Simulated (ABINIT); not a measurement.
A run of ABINIT 10.8.3 (patched build):

The input run.abi:

```
# Pseudopotentials
pp_dirpath "./"
pseudos "Si.upf"

# Structure
acell 3*1.0
rprim
    -4.4629474802     4.4629474802     2.5147830492
     4.4629474802    -4.4629474802     2.5147830492
     4.4629474802     4.4629474802    -2.5147830492
ntypat 1
znucl 14
natom 2
typat 1 1
xcart
     0.0000000000     0.0000000000     1.3307658800
     2.3616901000     0.0000000000     0.6653829400 Angstrom
chkprim 0
chksymtnons 0
tolsym 1.0e-6

# Plane-wave basis
ecut 16.0

# k points
kptopt 1
ngkpt 8 8 8
nshiftk 1
shiftk 0.0 0.0 0.0

# Exchange and correlation
ixc 7

# Bands and occupations
nband 8
occopt 3
tsmear 0.05 eV

# SCF cycle
nstep 100
tolvrs 1.0e-10

# Output
iomode 3
prtwf 0
prtden 0
prteig 0
prtebands 0
enunit 2
```

Potentials or basis: PseudoDojo NC SR LDA v0.4.1 standard.

Command:

```sh
$ mpirun --bind-to none -np 4 abinit run.abi > log 2>&1
```

Hardware: 4 MPI ranks on Arm Neoverse V2 (shared host).

**Question.** How long does it take, and how much memory?

**Answer.** Run time: 2.4 s on 4 MPI ranks on Arm Neoverse V2 (shared host), peak memory 0.28 GiB a rank. Counts: scf iterations 6, mpi ranks 4, k points 59, bands 8, plane waves 628.
